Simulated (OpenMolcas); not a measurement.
# Ru³⁺ among point charges: CASSCF and CASPT2 levels and susceptibility, part 2 of 2

How does a field of 6 point charges split the states of Ru³⁺, and what χT follows?

OpenMolcas 26.06; ANO-RCC-VDZP, DKH2, active space 5 electrons in 5 orbitals (4d), orbitals: per spin and parity. Surroundings: 6 point charges of -0.98 e arranged as an octahedron (Oh), 1.79 Å from the ion. The steps go on from the part before.

### Step 7. CASPT2: IPEA 0.25, imaginary shift 0.1 (closed shells correlated: 4s 4p)

The input, a.inp:

```
>>> COPY JOB001 $Project.JobIph
&CASPT2
Multistate=1 1
Frozen=8 6
IPEA=0.25
Imaginary=0.1
MaxIter=60
WThr=0.0 0.3 0.05
PrWF=0.5
NoMix
>>> COPY JOB002 $Project.JobIph
&CASPT2
Multistate=24 1 2 3 4 5 6 7 8 9 10 11 12 13 14 15 16 17 18 19 20 21 22
23 24
NoMult
Frozen=8 6
IPEA=0.25
Imaginary=0.1
MaxIter=60
WThr=0.0 0.3 0.05
PrWF=0.5
NoMix
>>> COPY JOB003 $Project.JobIph
&CASPT2
Multistate=75 1 2 3 4 5 6 7 8 9 10 11 12 13 14 15 16 17 18 19 20 21 22
23 24 25 26 27 28 29 30 31 32 33 34 35 36 37 38 39 40 41 42 43 44 45 46
47 48 49 50 51 52 53 54 55 56 57 58 59 60 61 62 63 64 65 66 67 68 69 70
71 72 73 74 75
NoMult
Frozen=8 6
IPEA=0.25
Imaginary=0.1
MaxIter=60
WThr=0.0 0.3 0.05
PrWF=0.5
NoMix
```

The program printed:

```text
Orbital specifications:
      -----------------------

      Symmetry species                           1   2
                                                ag  au
      Frozen orbitals                            8   6
      Inactive orbitals                          1   3
      Active orbitals                            5   0
      Secondary orbitals                         7  13
      Deleted orbitals                           0   0
      Number of basis functions                 21  22
Type of calculation                        SS-CASPT2
      Fock operator                              state-specific
      IPEA shift                                 0.25
      Real shift                                 0.00
      Imaginary shift                            0.10
      The input orbitals will be transformed to quasi-canonical
Reference energy:       -4530.8058993757
      E2 (Non-variational):      -0.2479568355
      Shift correction:          -0.0001274794
      E2 (Variational):          -0.2480843150
      Total energy:           -4531.0539836906
      Residual norm:              0.0000002369
      Reference weight:           0.94873
      Contributions to the CASPT2 correlation energy
      Active & Virtual Only:         -0.0547229786
      One Inactive Excited:          -0.1239665183
      Two Inactive Excited:          -0.0692673386
::    CASPT2 Root  1     Total energy:  -4531.05398369
Orbital specifications:
      -----------------------

      Symmetry species                           1   2
                                                ag  au
      Frozen orbitals                            8   6
      Inactive orbitals                          1   3
      Active orbitals                            5   0
      Secondary orbitals                         7  13
      Deleted orbitals                           0   0
      Number of basis functions                 21  22
Type of calculation                        SS-CASPT2
      Fock operator                              state-specific
      IPEA shift                                 0.25
      Real shift                                 0.00
      Imaginary shift                            0.10
      The input orbitals will be transformed to quasi-canonical
Reference energy:       -4530.7099455199
      E2 (Non-variational):      -0.2569113637
      Shift correction:          -0.0001447784
      E2 (Variational):          -0.2570561421
      Total energy:           -4530.9670016620
      Residual norm:              0.0000003582
      Reference weight:           0.94666
      Contributions to the CASPT2 correlation energy
      Active & Virtual Only:         -0.0599563804
      One Inactive Excited:          -0.1239955927
      Two Inactive Excited:          -0.0729593906
Reference energy:       -4530.7099455199
      E2 (Non-variational):      -0.2586308842
      Shift correction:          -0.0001512549
      E2 (Variational):          -0.2587821391
      Total energy:           -4530.9687276591
      Residual norm:              0.0000002350
      Reference weight:           0.94576
      Contributions to the CASPT2 correlation energy
      Active & Virtual Only:         -0.0607906553
      One Inactive Excited:          -0.1245692002
      Two Inactive Excited:          -0.0732710287
::    CASPT2 Root  1     Total energy:  -4530.96700166
::    CASPT2 Root  2     Total energy:  -4530.96872766
::    CASPT2 Root  3     Total energy:  -4530.96875327
::    CASPT2 Root  4     Total energy:  -4530.95153153
::    CASPT2 Root  5     Total energy:  -4530.95159988
::    CASPT2 Root  6     Total energy:  -4530.95159600
::    CASPT2 Root  7     Total energy:  -4530.94134299
::    CASPT2 Root  8     Total energy:  -4530.94132583
::    CASPT2 Root  9     Total energy:  -4530.93976964
::    CASPT2 Root 10     Total energy:  -4530.92985556
::    CASPT2 Root 11     Total energy:  -4530.92956117
::    CASPT2 Root 12     Total energy:  -4530.92980555
::    CASPT2 Root 13     Total energy:  -4530.91927594
::    CASPT2 Root 14     Total energy:  -4530.91921768
::    CASPT2 Root 15     Total energy:  -4530.90032328
::    CASPT2 Root 16     Total energy:  -4530.89965671
::    CASPT2 Root 17     Total energy:  -4530.90033862
::    CASPT2 Root 18     Total energy:  -4530.86593015
::    CASPT2 Root 19     Total energy:  -4530.86593648
::    CASPT2 Root 20     Total energy:  -4530.86594032
::    CASPT2 Root 21     Total energy:  -4530.86655308
::    CASPT2 Root 22     Total energy:  -4530.84525457
::    CASPT2 Root 23     Total energy:  -4530.84530156
::    CASPT2 Root 24     Total energy:  -4530.84527793
Orbital specifications:
      -----------------------

      Symmetry species                           1   2
                                                ag  au
      Frozen orbitals                            8   6
      Inactive orbitals                          1   3
      Active orbitals                            5   0
      Secondary orbitals                         7  13
      Deleted orbitals                           0   0
      Number of basis functions                 21  22
Type of calculation                        SS-CASPT2
      Fock operator                              state-specific
      IPEA shift                                 0.25
      Real shift                                 0.00
      Imaginary shift                            0.10
      The input orbitals will be transformed to quasi-canonical
Reference energy:       -4530.6767476552
      E2 (Non-variational):      -0.2586261303
      Shift correction:          -0.0001367553
      E2 (Variational):          -0.2587628856
      Total energy:           -4530.9355105408
      Residual norm:              0.0000004833
      Reference weight:           0.94696
      Contributions to the CASPT2 correlation energy
      Active & Virtual Only:         -0.0601933356
      One Inactive Excited:          -0.1256410744
      Two Inactive Excited:          -0.0727917203
Reference energy:       -4530.6767476552
      E2 (Non-variational):      -0.2585500923
      Shift correction:          -0.0001363673
      E2 (Variational):          -0.2586864596
      Total energy:           -4530.9354341148
      Residual norm:              0.0000004865
      Reference weight:           0.94700
      Contributions to the CASPT2 correlation energy
      Active & Virtual Only:         -0.0601508415
      One Inactive Excited:          -0.1256225739
      Two Inactive Excited:          -0.0727766769
::    CASPT2 Root  1     Total energy:  -4530.93551054
::    CASPT2 Root  2     Total energy:  -4530.93543411
::    CASPT2 Root  3     Total energy:  -4530.93543413
::    CASPT2 Root  4     Total energy:  -4530.91583090
::    CASPT2 Root  5     Total energy:  -4530.91160340
::    CASPT2 Root  6     Total energy:  -4530.91160713
::    CASPT2 Root  7     Total energy:  -4530.91027475
::    CASPT2 Root  8     Total energy:  -4530.90794478
::    CASPT2 Root  9     Total energy:  -4530.90849000
::    CASPT2 Root 10     Total energy:  -4530.90848912
::    CASPT2 Root 11     Total energy:  -4530.90193696
::    CASPT2 Root 12     Total energy:  -4530.90198699
::    CASPT2 Root 13     Total energy:  -4530.88784766
::    CASPT2 Root 14     Total energy:  -4530.88402225
::    CASPT2 Root 15     Total energy:  -4530.88398339
::    CASPT2 Root 16     Total energy:  -4530.88392032
::    CASPT2 Root 17     Total energy:  -4530.88748825
::    CASPT2 Root 18     Total energy:  -4530.88734394
::    CASPT2 Root 19     Total energy:  -4530.88586298
::    CASPT2 Root 20     Total energy:  -4530.88578614
::    CASPT2 Root 21     Total energy:  -4530.88579602
::    CASPT2 Root 22     Total energy:  -4530.87079200
::    CASPT2 Root 23     Total energy:  -4530.87082483
::    CASPT2 Root 24     Total energy:  -4530.87082145
::    CASPT2 Root 25     Total energy:  -4530.86213513
::    CASPT2 Root 26     Total energy:  -4530.85935615
::    CASPT2 Root 27     Total energy:  -4530.85915904
::    CASPT2 Root 28     Total energy:  -4530.85934613
::    CASPT2 Root 29     Total energy:  -4530.85950712
::    CASPT2 Root 30     Total energy:  -4530.85955711
```

This run took 8.6 s in all on 1 thread of Intel Xeon Platinum 8488C (Sapphire Rapids), shared host.

SS-CASPT2: lowest energy less the reference's lowest, -0.2481 hartree; reference weights 0.936 to 0.949.

Spin-free states, with their symmetry labels:

```csv
state,degeneracy,E (cm-1),free-ion L (%)
6A1,1,0,S (100)
4T1,3,18836,G (65)
4T2,3,22476,G (84)
4E,2,24724,G (100)
4A1,1,25067,G (100)
2T2,3,26013,I (42)
4T2,3,27268,D (81)
4E,2,29571,D (100)
2A2,1,30321,I (66)
2T1,3,31346,I (71)
2T2,3,31972,I (66)
2E,2,33365,I (68)
4T1,3,33772,P (63)
2A1,1,36463,I (99)
2E,2,36557,D (54)
2T1,3,36909,F (48)
2T2,3,37313,I (55)
2T2,3,40201,G (48)
4A2,1,41136,F (100)
4T1,3,41272,F (90)
2A1,1,42106,G (97)
2E,2,42677,G (74)
2T1,3,42731,H (72)
2T2,3,43783,F (76)
```

With spin-orbit coupling:

```tsv
E (cm-1)	Degeneracy	Label	2S+1	g
0	2	Γ7	6	3.33 3.33 3.33
1	4	Γ8	6	
18230	2	Γ7	4	2.38 2.38 2.38
18650	4	Γ8	4	
18840	4	Γ8	4	
19130	2	Γ6	4	2.84 2.84 2.84
21850	2	Γ7	4	1.85 1.85 1.85
22180	4	Γ8	4	
22720	2	Γ6	4	3.89 3.89 3.89
22780	4	Γ8	4	
24620	4	Γ8	4	
24620	2	Γ7	4	2.18 2.18 2.18
24780	2	Γ6	4	1.27 1.27 1.27
25040	4	Γ8	4	
25400	2	Γ7	2	2.61 2.61 2.61
26620	4	Γ8	4	
26710	4	Γ8	2	
26790	2	Γ6	4	2.38 2.38 2.38
27820	4	Γ8	4	
27970	2	Γ7	4	3.65 3.65 3.65
29350	2	Γ7	4	1.99 1.99 1.99
29410	4	Γ8	4	
29660	2	Γ6	4	1.36 1.36 1.36
31000	2	Γ7	2	3.36 3.36 3.36
```

Powder χT (cm³ K/mol): 4.34 at 2 K, 4.36 at 5 K, 4.36 at 10 K, 4.37 at 20 K, 4.37 at 50 K, 4.37 at 100 K, 4.37 at 150 K, 4.37 at 200 K, 4.37 at 250 K, 4.37 at 300 K.

A ligand-field fit to the states below 45000 cm-1 gives 10Dq = 7793 cm-1, B = 750 cm-1 and C = 3391 cm-1 (C/B = 4.52), with a deviation of 429 cm-1.

### Step 8. The methods side by side

A. CASSCF
B. SS-CASPT2, IPEA 0.25, imaginary shift 0.1 (closed shells correlated: 4s 4p)

```csv
method,ground state,first gap with spin-orbit (cm-1),χT at 300 K
A,6A1,0.4,4.37
B,6A1,0.5,4.37
```

### Step 9. What came out

What follows sums up all 2 parts.

| quantity | value |
| --- | --- |
| method | SS-CASPT2, IPEA 0.25, imaginary shift 0.1 (closed shells correlated: 4s 4p) |
| spin-free ground state | 6A1, 1-fold in its orbital part |
| lowest level | 2-fold Γ7, g = 3.33, 3.33, 3.33 |
| next level | 0.5 cm⁻¹ |
| χT at 300 K | 4.37 cm³ K/mol |
| effective moment at 300 K | 5.91 μB |

Cost by method:

```csv
method,time of its own steps,time with the reference
A. CASSCF,40 s,40 s
"B. SS-CASPT2, IPEA 0.25, imaginary shift 0.1, +4s 4p",8.6 s,48 s
```

Times are of one thread on a shared host.

What this shows: The spin-free ground state (6A1) comes to 100 % from free-ion S terms and keeps the highest spin of the shell. χT at 300 K is 4.37, against 4.39 cm³ K/mol for the spin alone, as a half-filled shell (L = 0) has no orbital moment. An active space of the d shell alone favours high spin; real ions in strong fields can be low spin. A ligand-field fit to the states below 45000 cm-1 gives 10Dq = 7793 cm-1, B = 750 cm-1 and C = 3391 cm-1 (C/B = 4.52), with a deviation of 429 cm-1. CASPT2 does not keep the components of a term degenerate, and the means are used. The field of point charges can differ much from that of real complexes. With metal d orbitals alone active, the gaps between spin states are rough; where two lie within a few thousand cm-1, their order is open. This is an electrostatic model: the charges have no orbitals.
